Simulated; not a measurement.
# Ni: a series of runs

Aim: follow a series of runs on Ni and read the state that each reaches.

Computed with an electronic-structure code (DFT LDA, scalar-relativistic, plane waves, PAW, unless a step's input says otherwise).

27 further runs of the same task are left out: 27 set aside as unsound or not needed.

**1. Starting point**

It takes space group Fm-3m (No. 225, cubic). The conventional cell has a = 3.619 Å, b = 3.619 Å, c = 3.619 Å, α = 90.00°, β = 90.00°, γ = 90.00°. Ni (site symmetry m-3m) is surrounded by 12 Ni at 2.56 Å.

As a file:

```
Ni
1.0
     0.00000    1.80926    1.80926
     1.80926    0.00000    1.80926
     1.80926    1.80926    0.00000
Ni
1
Cartesian
  0.0000 0.0000 0.0000
```

**2. Volume 11.845 Å³ an atom, total moment held at 0.125 muB a cell**

Input file input.yaml:

```yaml
crystal:
  lattice:
    - [0.0, 1.8092629499, 1.8092629499]
    - [1.8092629499, 0.0, 1.8092629499]
    - [1.8092629499, 1.8092629499, 0.0]
  atoms:
    - { symbol: Ni, position: [0.0, 0.0, 0.0], spin: 0.125 }
basis:
  ecutwfc: 520.0
kpoints:
  mp_grid: { grid: [24, 24, 24] }
hamiltonian:
  xc: lda
  pseudopotentials: { kind: paw, paw: { folder: soft_1 } }
scf:
  occupations: { method: gaussian, width: 0.15 }
  lower_state_search: "off"
output:
  forces: true
  stress: true
  eigenvalues: true
  populations: true
magnetization:
  spin_polarized: true
  initial_magnetization: 0.125
  spin_locking: { lock_magnetization: hard }
```

On the command line:

```console
$ dft run input.yaml --threads 1 --pin off --max-ram 2048MiB --backend cpu --events-out ev --progress --plain --runs-dir out
```

Output, cut to the lines that bear on the results:

```text
Warning: <dir> the record states the generating functional pbe (its physics header spells it `PBE`), which answers neither for hamiltonian.xc's functional nor for the lda family's — results may be inconsistent (PPs are generated against a specific XC)
Warning: output.stress: scf.convergence.dr2_threshold = 1e-7 eV (the SCF's general default) is looser than the 1e-10 eV advised for a printed stress (1e-10 eV for each atom of the cell: 1). What an SCF threshold leaves in a stress goes as its square root, and in the free energy as the [...]
Warning: RAYON_NUM_THREADS=1 ignored (pool sized by the plan → 1); use --threads N
[...]
Pseudopotentials: kind: paw
Pseudopotential: Ni, paw, valence charge 18, recommended cutoff 420 eV (normal), <dir>
Functional definition: SPW92
[...]
Crystal: 1 atoms, lattice volume = 11.845 Å³
Basis set: ecut = 520 eV, 331 PW (Γ)
Bands: 14, of which v1, the nominal top of the filled ones, is band 9 counted from 1 (8 counted from 0)
Symmetry: 48 space group operations
Space group: Fm-3m (ITA 225), of the structure as read, at distance tolerance 2.3e-5 Å
Magnetic group: BNS 225.116 (UNI 1618), of the structure as read, at distance tolerance 2.3e-5 Å
k-points: 413 of 13824
[...]
Starting moments: Σ|m| = 0.125 μB on 1 of 1 site
[...]
SCF iter   1: F=—  HF=-5773.204400 eV  |F-HF|=—  |Δ(HF+E_count)|=         —  Δρ=1.37e-2 (↑1.37e-2 ↓9.86e-3)  dr2=3.59e-2  dr2_m=1.51e-3  M=0.125 μB ∫|m|=0.132 μB  β_m=0.30  ethr=1.99e-4  ⟨swp⟩=1.0  Hψ=70397  notcnv=0
[...]
SCF iter   8: F=-5773.166793 eV  HF=-5773.166793 eV  |F-HF|=1.09e-11  |Δ(HF+E_count)|=   1.74e-8  Δρ=2.82e-7 (↑2.82e-7 ↓2.58e-7)  dr2=2.14e-11  dr2_m=3.08e-13  M=0.125 μB ∫|m|=0.145 μB  ethr=5.15e-10  ⟨swp⟩=2.2  Hψ=37232  notcnv=0
the search or the solves at the SCF's close seem to have found levels that the self-consistency loop had missed (the run counts 1). By its estimate they hold under 1e-12 electrons; where the run keeps them, the occupations were computed again with them
[...]
SCF converged after 8 iterations
Stability checked in part: among states of this total moment the steps that led to this state did not find it unstable. No probe was made; neither looks for a lower state of another moment (fixed_total_moment; see scf.lower_state_search)
Magnetization: 0.1250 μB (9.0625 up, 8.9375 down)
Absolute magnetization: 0.1448 μB (∫|ρ↑−ρ↓|, with the PAW one-centre terms)
Spin contamination: 0.0005 ħ² per cell (⟨S²⟩ above its minimum at these occupations)
Per-site moments (μB) at R_I (Å): [(0.1331435571706731, 1.05545723317969)]
Free energy (F): -5773.166793 eV
[...]
E sigma→0 (E₀):  -5773.145780 eV
Entropy (-TS):   -0.042027 eV (-42.027 meV/atom)
Fermi energy:    15.472773 (↑ 15.433539, ↓ 15.512007) eV
[...]
--- Forces (eV/Å), atoms counted from 1 ---
  atom   1  Ni    -0.00000000     0.00000000     0.00000000
[...]
--- Stress (GPa, compression-positive) ---
      -28.885442      -0.000000      -0.000000
        0.000000     -28.885442       0.000000
        0.000000       0.000000     -28.885442
  P = ⅓ Tr σ = -28.8854 GPa (-288.854 kbar)
--- Band table (eV; the first three rows and the last of 826) ---
  k-point 0 ↑: bands = ["-86.6651", "-47.3860", "-47.3860", "-47.3860", "7.1321", "13.7320", "13.7320", "13.7320", "14.7459", "14.7459", "38.5172", "41.6586", "41.6586", "41.6586"]
[...]
--- Löwdin populations: 1 site ---
  site symbol       q [e]    m [muB]
     0     Ni     17.7797     0.1314
  spilling = 0.012239 (of n_electrons = 18.000000)
```

Run time: 23 s. Hardware: 1 thread of Arm Neoverse N1, shared host; peak memory 0.38 GiB.

**3. Volume 10.038 Å³ an atom, total moment held at 0.250 muB a cell**

Input file input.yaml:

```yaml
crystal:
  lattice:
    - [0.0, 1.7121260312, 1.7121260312]
    - [1.7121260312, 0.0, 1.7121260312]
    - [1.7121260312, 1.7121260312, 0.0]
  atoms:
    - { symbol: Ni, position: [0.0, 0.0, 0.0], spin: 0.25 }
basis:
  ecutwfc: 520.0
kpoints:
  mp_grid: { grid: [24, 24, 24] }
hamiltonian:
  xc: lda
  pseudopotentials: { kind: paw, paw: { folder: soft_1 } }
scf:
  occupations: { method: gaussian, width: 0.15 }
  lower_state_search: "off"
output:
  forces: true
  stress: true
  eigenvalues: true
  populations: true
magnetization:
  spin_polarized: true
  initial_magnetization: 0.25
  spin_locking: { lock_magnetization: hard }
```

On the command line:

```console
$ dft run input.yaml --threads 1 --pin off --max-ram 2048MiB --backend cpu --events-out ev --progress --plain --runs-dir out
```

Output, cut to the lines that bear on the results:

```text
Warning: <dir> the record states the generating functional pbe (its physics header spells it `PBE`), which answers neither for hamiltonian.xc's functional nor for the lda family's — results may be inconsistent (PPs are generated against a specific XC)
Warning: output.stress: scf.convergence.dr2_threshold = 1e-7 eV (the SCF's general default) is looser than the 1e-10 eV advised for a printed stress (1e-10 eV for each atom of the cell: 1). What an SCF threshold leaves in a stress goes as its square root, and in the free energy as the [...]
Warning: RAYON_NUM_THREADS=1 ignored (pool sized by the plan → 1); use --threads N
[...]
[... 3 set-up lines as earlier in the session ...]
[...]
Crystal: 1 atoms, lattice volume = 10.038 Å³
Basis set: ecut = 520 eV, 283 PW (Γ)
Bands: 14, of which v1, the nominal top of the filled ones, is band 9 counted from 1 (8 counted from 0)
[... 1 set-up line as earlier in the session ...]
Space group: Fm-3m (ITA 225), of the structure as read, at distance tolerance 2.2e-5 Å
[...]
Magnetization: 0.2500 μB (9.1250 up, 8.8750 down)
Absolute magnetization: 0.2806 μB (∫|ρ↑−ρ↓|, with the PAW one-centre terms)
Spin contamination: 0.0013 ħ² per cell (⟨S²⟩ above its minimum at these occupations)
Per-site moments (μB) at R_I (Å): [(0.26316689971742324, 0.9987911396987126)]
Free energy (F): -5773.369639 eV
[...]
E sigma→0 (E₀):  -5773.352999 eV
Entropy (-TS):   -0.033279 eV (-33.279 meV/atom)
Fermi energy:    19.222212 (↑ 19.156505, ↓ 19.287919) eV
[...]
--- Forces (eV/Å), atoms counted from 1 ---
  atom   1  Ni    -0.00000000     0.00000000    -0.00000000
[...]
--- Stress (GPa, compression-positive) ---
       -0.902783      -0.000000       0.000000
        0.000000      -0.902783      -0.000000
        0.000000       0.000000      -0.902783
  P = ⅓ Tr σ = -0.9028 GPa (-9.028 kbar)
--- Band table (eV; the first three rows and the last of 826) ---
  k-point 0 ↑: bands = ["-83.3281", "-43.9692", "-43.9692", "-43.9692", "9.7007", "16.9477", "16.9477", "16.9477", "18.2464", "18.2464", "43.5858", "48.0262", "48.0262", "48.0262"]
[...]
--- Löwdin populations: 1 site ---
  site symbol       q [e]    m [muB]
     0     Ni     17.7773     0.2603
  spilling = 0.012373 (of n_electrons = 18.000000)
```

Wall time 24 s (1 thread of Arm Neoverse N1, shared host); peak memory 0.36 GiB.

**4. Volume 11.242 Å³ an atom, total moment held at 0.250 muB a cell**

Changes to input.yaml since step 3:

```diff
@@ -2,5 +2,5 @@
   lattice:
-    - [0.0, 1.7121260312, 1.7121260312]
-    - [1.7121260312, 0.0, 1.7121260312]
-    - [1.7121260312, 1.7121260312, 0.0]
+    - [0.0, 1.7780249946, 1.7780249946]
+    - [1.7780249946, 0.0, 1.7780249946]
+    - [1.7780249946, 1.7780249946, 0.0]
   atoms:
```

On the command line:

```console
$ dft run input.yaml --threads 1 --pin off --max-ram 2048MiB --backend cpu --events-out ev --progress --plain --runs-dir out
```

Output, cut to the lines that bear on the results:

```text
Warning: <dir> the record states the generating functional pbe (its physics header spells it `PBE`), which answers neither for hamiltonian.xc's functional nor for the lda family's — results may be inconsistent (PPs are generated against a specific XC)
Warning: output.stress: scf.convergence.dr2_threshold = 1e-7 eV (the SCF's general default) is looser than the 1e-10 eV advised for a printed stress (1e-10 eV for each atom of the cell: 1). What an SCF threshold leaves in a stress goes as its square root, and in the free energy as the [...]
Warning: RAYON_NUM_THREADS=1 ignored (pool sized by the plan → 1); use --threads N
[...]
[... 3 set-up lines as earlier in the session ...]
[...]
Crystal: 1 atoms, lattice volume = 11.242 Å³
Basis set: ecut = 520 eV, 307 PW (Γ)
Bands: 14, of which v1, the nominal top of the filled ones, is band 9 counted from 1 (8 counted from 0)
[... 2 set-up lines as earlier in the session ...]
[...]
Magnetization: 0.2500 μB (9.1250 up, 8.8750 down)
Absolute magnetization: 0.2864 μB (∫|ρ↑−ρ↓|, with the PAW one-centre terms)
Spin contamination: 0.0017 ħ² per cell (⟨S²⟩ above its minimum at these occupations)
Per-site moments (μB) at R_I (Å): [(0.2652153104237566, 1.0372341629106885)]
Free energy (F): -5773.271585 eV
[...]
E sigma→0 (E₀):  -5773.253011 eV
Entropy (-TS):   -0.037148 eV (-37.148 meV/atom)
Fermi energy:    16.591455 (↑ 16.518327, ↓ 16.664583) eV
[...]
--- Forces (eV/Å), atoms counted from 1 ---
  atom   1  Ni    -0.00000000     0.00000000    -0.00000000
[...]
--- Stress (GPa, compression-positive) ---
      -22.626053      -0.000000       0.000000
       -0.000000     -22.626053       0.000000
        0.000000       0.000000     -22.626053
  P = ⅓ Tr σ = -22.6261 GPa (-226.261 kbar)
--- Band table (eV; the first three rows and the last of 826) ---
  k-point 0 ↑: bands = ["-85.7268", "-46.4253", "-46.4253", "-46.4253", "7.8873", "14.6446", "14.6446", "14.6446", "15.7456", "15.7456", "40.0595", "43.5978", "43.5978", "43.5978"]
[...]
--- Löwdin populations: 1 site ---
  site symbol       q [e]    m [muB]
     0     Ni     17.7782     0.2619
  spilling = 0.012323 (of n_electrons = 18.000000)
```

It took 24 s on 1 thread of Arm Neoverse N1, shared host; peak memory 0.38 GiB.

**5. Volume 10.038 Å³ an atom, total moment held at 0.500 muB a cell**

Input file input.yaml:

```yaml
crystal:
  lattice:
    - [0.0, 1.7121260312, 1.7121260312]
    - [1.7121260312, 0.0, 1.7121260312]
    - [1.7121260312, 1.7121260312, 0.0]
  atoms:
    - { symbol: Ni, position: [0.0, 0.0, 0.0], spin: 0.5 }
basis:
  ecutwfc: 520.0
kpoints:
  mp_grid: { grid: [24, 24, 24] }
hamiltonian:
  xc: lda
  pseudopotentials: { kind: paw, paw: { folder: soft_1 } }
scf:
  occupations: { method: gaussian, width: 0.15 }
  lower_state_search: "off"
output:
  forces: true
  stress: true
  eigenvalues: true
  populations: true
magnetization:
  spin_polarized: true
  initial_magnetization: 0.5
  spin_locking: { lock_magnetization: hard }
```

On the command line:

```console
$ dft run input.yaml --threads 1 --pin off --max-ram 2048MiB --backend cpu --events-out ev --progress --plain --runs-dir out
```

Output, cut to the lines that bear on the results:

```text
Warning: <dir> the record states the generating functional pbe (its physics header spells it `PBE`), which answers neither for hamiltonian.xc's functional nor for the lda family's — results may be inconsistent (PPs are generated against a specific XC)
Warning: output.stress: scf.convergence.dr2_threshold = 1e-7 eV (the SCF's general default) is looser than the 1e-10 eV advised for a printed stress (1e-10 eV for each atom of the cell: 1). What an SCF threshold leaves in a stress goes as its square root, and in the free energy as the [...]
Warning: RAYON_NUM_THREADS=1 ignored (pool sized by the plan → 1); use --threads N
[...]
[... 3 set-up lines as earlier in the session ...]
[...]
Crystal: 1 atoms, lattice volume = 10.038 Å³
Basis set: ecut = 520 eV, 283 PW (Γ)
Bands: 14, of which v1, the nominal top of the filled ones, is band 9 counted from 1 (8 counted from 0)
[... 2 set-up lines as earlier in the session ...]
[...]
Magnetization: 0.5000 μB (9.2500 up, 8.7500 down)
Absolute magnetization: 0.5578 μB (∫|ρ↑−ρ↓|, with the PAW one-centre terms)
Spin contamination: 0.0031 ħ² per cell (⟨S²⟩ above its minimum at these occupations)
Per-site moments (μB) at R_I (Å): [(0.5250232877922659, 0.9987911396987126)]
Free energy (F): -5773.390928 eV
[...]
E sigma→0 (E₀):  -5773.380437 eV
Entropy (-TS):   -0.020983 eV (-20.983 meV/atom)
Fermi energy:    19.272766 (↑ 19.190002, ↓ 19.355529) eV
[...]
--- Forces (eV/Å), atoms counted from 1 ---
  atom   1  Ni    -0.00000000     0.00000000    -0.00000000
[...]
--- Stress (GPa, compression-positive) ---
       -0.432603      -0.000000       0.000000
        0.000000      -0.432603       0.000000
        0.000000       0.000000      -0.432603
  P = ⅓ Tr σ = -0.4326 GPa (-4.326 kbar)
--- Band table (eV; the first three rows and the last of 826) ---
  k-point 0 ↑: bands = ["-83.4877", "-44.1246", "-44.1246", "-44.1246", "9.6939", "16.8132", "16.8132", "16.8132", "18.1211", "18.1211", "43.5924", "48.0188", "48.0188", "48.0188"]
[...]
--- Löwdin populations: 1 site ---
  site symbol       q [e]    m [muB]
     0     Ni     17.7766     0.5199
  spilling = 0.012411 (of n_electrons = 18.000000)
```

Run time: 24 s. Hardware: 1 thread of Arm Neoverse N1, shared host; peak memory 0.36 GiB.

**6. Volume 10.038 Å³ an atom, total moment held at 0.375 muB a cell**

Changes to input.yaml since step 5:

```diff
@@ -6,3 +6,3 @@
   atoms:
-    - { symbol: Ni, position: [0.0, 0.0, 0.0], spin: 0.5 }
+    - { symbol: Ni, position: [0.0, 0.0, 0.0], spin: 0.375 }
 basis:
@@ -24,3 +24,3 @@
   spin_polarized: true
-  initial_magnetization: 0.5
+  initial_magnetization: 0.375
   spin_locking: { lock_magnetization: hard }
```

On the command line:

```console
$ dft run input.yaml --threads 1 --pin off --max-ram 2048MiB --backend cpu --events-out ev --progress --plain --runs-dir out
```

Output, cut to the lines that bear on the results:

```text
Warning: <dir> the record states the generating functional pbe (its physics header spells it `PBE`), which answers neither for hamiltonian.xc's functional nor for the lda family's — results may be inconsistent (PPs are generated against a specific XC)
Warning: output.stress: scf.convergence.dr2_threshold = 1e-7 eV (the SCF's general default) is looser than the 1e-10 eV advised for a printed stress (1e-10 eV for each atom of the cell: 1). What an SCF threshold leaves in a stress goes as its square root, and in the free energy as the [...]
Warning: RAYON_NUM_THREADS=1 ignored (pool sized by the plan → 1); use --threads N
[...]
[... 3 set-up lines as earlier in the session ...]
[...]
Crystal: 1 atoms, lattice volume = 10.038 Å³
Basis set: ecut = 520 eV, 283 PW (Γ)
Bands: 14, of which v1, the nominal top of the filled ones, is band 9 counted from 1 (8 counted from 0)
[... 2 set-up lines as earlier in the session ...]
[...]
Magnetization: 0.3750 μB (9.1875 up, 8.8125 down)
Absolute magnetization: 0.4201 μB (∫|ρ↑−ρ↓|, with the PAW one-centre terms)
Spin contamination: 0.0023 ħ² per cell (⟨S²⟩ above its minimum at these occupations)
Per-site moments (μB) at R_I (Å): [(0.3944713329261412, 0.9987911396987126)]
Free energy (F): -5773.379469 eV
[...]
E sigma→0 (E₀):  -5773.365262 eV
Entropy (-TS):   -0.028413 eV (-28.413 meV/atom)
Fermi energy:    19.234262 (↑ 19.144717, ↓ 19.323807) eV
[...]
--- Forces (eV/Å), atoms counted from 1 ---
  atom   1  Ni    -0.00000000     0.00000000     0.00000000
[...]
--- Stress (GPa, compression-positive) ---
       -0.716039      -0.000000       0.000000
        0.000000      -0.716039       0.000000
        0.000000      -0.000000      -0.716039
  P = ⅓ Tr σ = -0.7160 GPa (-7.160 kbar)
--- Band table (eV; the first three rows and the last of 826) ---
  k-point 0 ↑: bands = ["-83.4074", "-44.0464", "-44.0464", "-44.0464", "9.6977", "16.8808", "16.8808", "16.8808", "18.1845", "18.1845", "43.5895", "48.0229", "48.0229", "48.0229"]
[...]
--- Löwdin populations: 1 site ---
  site symbol       q [e]    m [muB]
     0     Ni     17.7770     0.3903
  spilling = 0.012386 (of n_electrons = 18.000000)
```

Wall time 24 s (1 thread of Arm Neoverse N1, shared host); peak memory 0.36 GiB.

**7. Volume 10.038 Å³ an atom, total moment held at 0.125 muB a cell**

Changes to input.yaml since step 6:

```diff
@@ -6,3 +6,3 @@
   atoms:
-    - { symbol: Ni, position: [0.0, 0.0, 0.0], spin: 0.375 }
+    - { symbol: Ni, position: [0.0, 0.0, 0.0], spin: 0.125 }
 basis:
@@ -24,3 +24,3 @@
   spin_polarized: true
-  initial_magnetization: 0.375
+  initial_magnetization: 0.125
   spin_locking: { lock_magnetization: hard }
```

On the command line:

```console
$ dft run input.yaml --threads 1 --pin off --max-ram 2048MiB --backend cpu --events-out ev --progress --plain --runs-dir out
```

Output, cut to the lines that bear on the results:

```text
Warning: <dir> the record states the generating functional pbe (its physics header spells it `PBE`), which answers neither for hamiltonian.xc's functional nor for the lda family's — results may be inconsistent (PPs are generated against a specific XC)
Warning: output.stress: scf.convergence.dr2_threshold = 1e-7 eV (the SCF's general default) is looser than the 1e-10 eV advised for a printed stress (1e-10 eV for each atom of the cell: 1). What an SCF threshold leaves in a stress goes as its square root, and in the free energy as the [...]
Warning: RAYON_NUM_THREADS=1 ignored (pool sized by the plan → 1); use --threads N
[...]
[... 3 set-up lines as earlier in the session ...]
[...]
Crystal: 1 atoms, lattice volume = 10.038 Å³
Basis set: ecut = 520 eV, 283 PW (Γ)
Bands: 14, of which v1, the nominal top of the filled ones, is band 9 counted from 1 (8 counted from 0)
[... 2 set-up lines as earlier in the session ...]
[...]
Magnetization: 0.1250 μB (9.0625 up, 8.9375 down)
Absolute magnetization: 0.1404 μB (∫|ρ↑−ρ↓|, with the PAW one-centre terms)
Spin contamination: 0.0004 ħ² per cell (⟨S²⟩ above its minimum at these occupations)
Per-site moments (μB) at R_I (Å): [(0.13162776714975188, 0.9987911396987126)]
Free energy (F): -5773.363349 eV
[...]
E sigma→0 (E₀):  -5773.345324 eV
Entropy (-TS):   -0.036050 eV (-36.050 meV/atom)
Fermi energy:    19.217025 (↑ 19.182827, ↓ 19.251222) eV
[...]
--- Forces (eV/Å), atoms counted from 1 ---
  atom   1  Ni     0.00000000     0.00000000    -0.00000000
[...]
--- Stress (GPa, compression-positive) ---
       -1.011402       0.000000      -0.000000
        0.000000      -1.011402       0.000000
       -0.000000       0.000000      -1.011402
  P = ⅓ Tr σ = -1.0114 GPa (-10.114 kbar)
--- Band table (eV; the first three rows and the last of 826) ---
  k-point 0 ↑: bands = ["-83.2484", "-43.8917", "-43.8917", "-43.8917", "9.7034", "17.0150", "17.0150", "17.0150", "18.3082", "18.3082", "43.5818", "48.0291", "48.0291", "48.0291"]
[...]
--- Löwdin populations: 1 site ---
  site symbol       q [e]    m [muB]
     0     Ni     17.7774     0.1302
  spilling = 0.012366 (of n_electrons = 18.000000)
```

Run time: 25 s. Hardware: 1 thread of Arm Neoverse N1, shared host; peak memory 0.36 GiB.

**8. Results**

| step | level | volume (Å³/atom) | pressure (GPa) | gap on the mesh (eV) | largest spin moment (μB) | time |
| --- | --- | --- | --- | --- | --- | --- |
| 2 | LDA, scalar-relativistic | 11.845 | -28.9 | metal | 0.13 | 23 s |
| 3 | LDA, scalar-relativistic | 10.038 | -0.9 | metal | 0.26 | 24 s |
| 4 | LDA, scalar-relativistic | 11.242 | -22.6 | metal | 0.27 | 24 s |
| 5 | LDA, scalar-relativistic | 10.038 | -0.4 | metal | 0.53 | 24 s |
| 6 | LDA, scalar-relativistic | 10.038 | -0.7 | metal | 0.39 | 24 s |
| 7 | LDA, scalar-relativistic | 10.038 | -1.0 | metal | 0.13 | 25 s |

Each row holds for the state that its run reached, which need not be the ground state, so the rows aren't joined into a trend here.
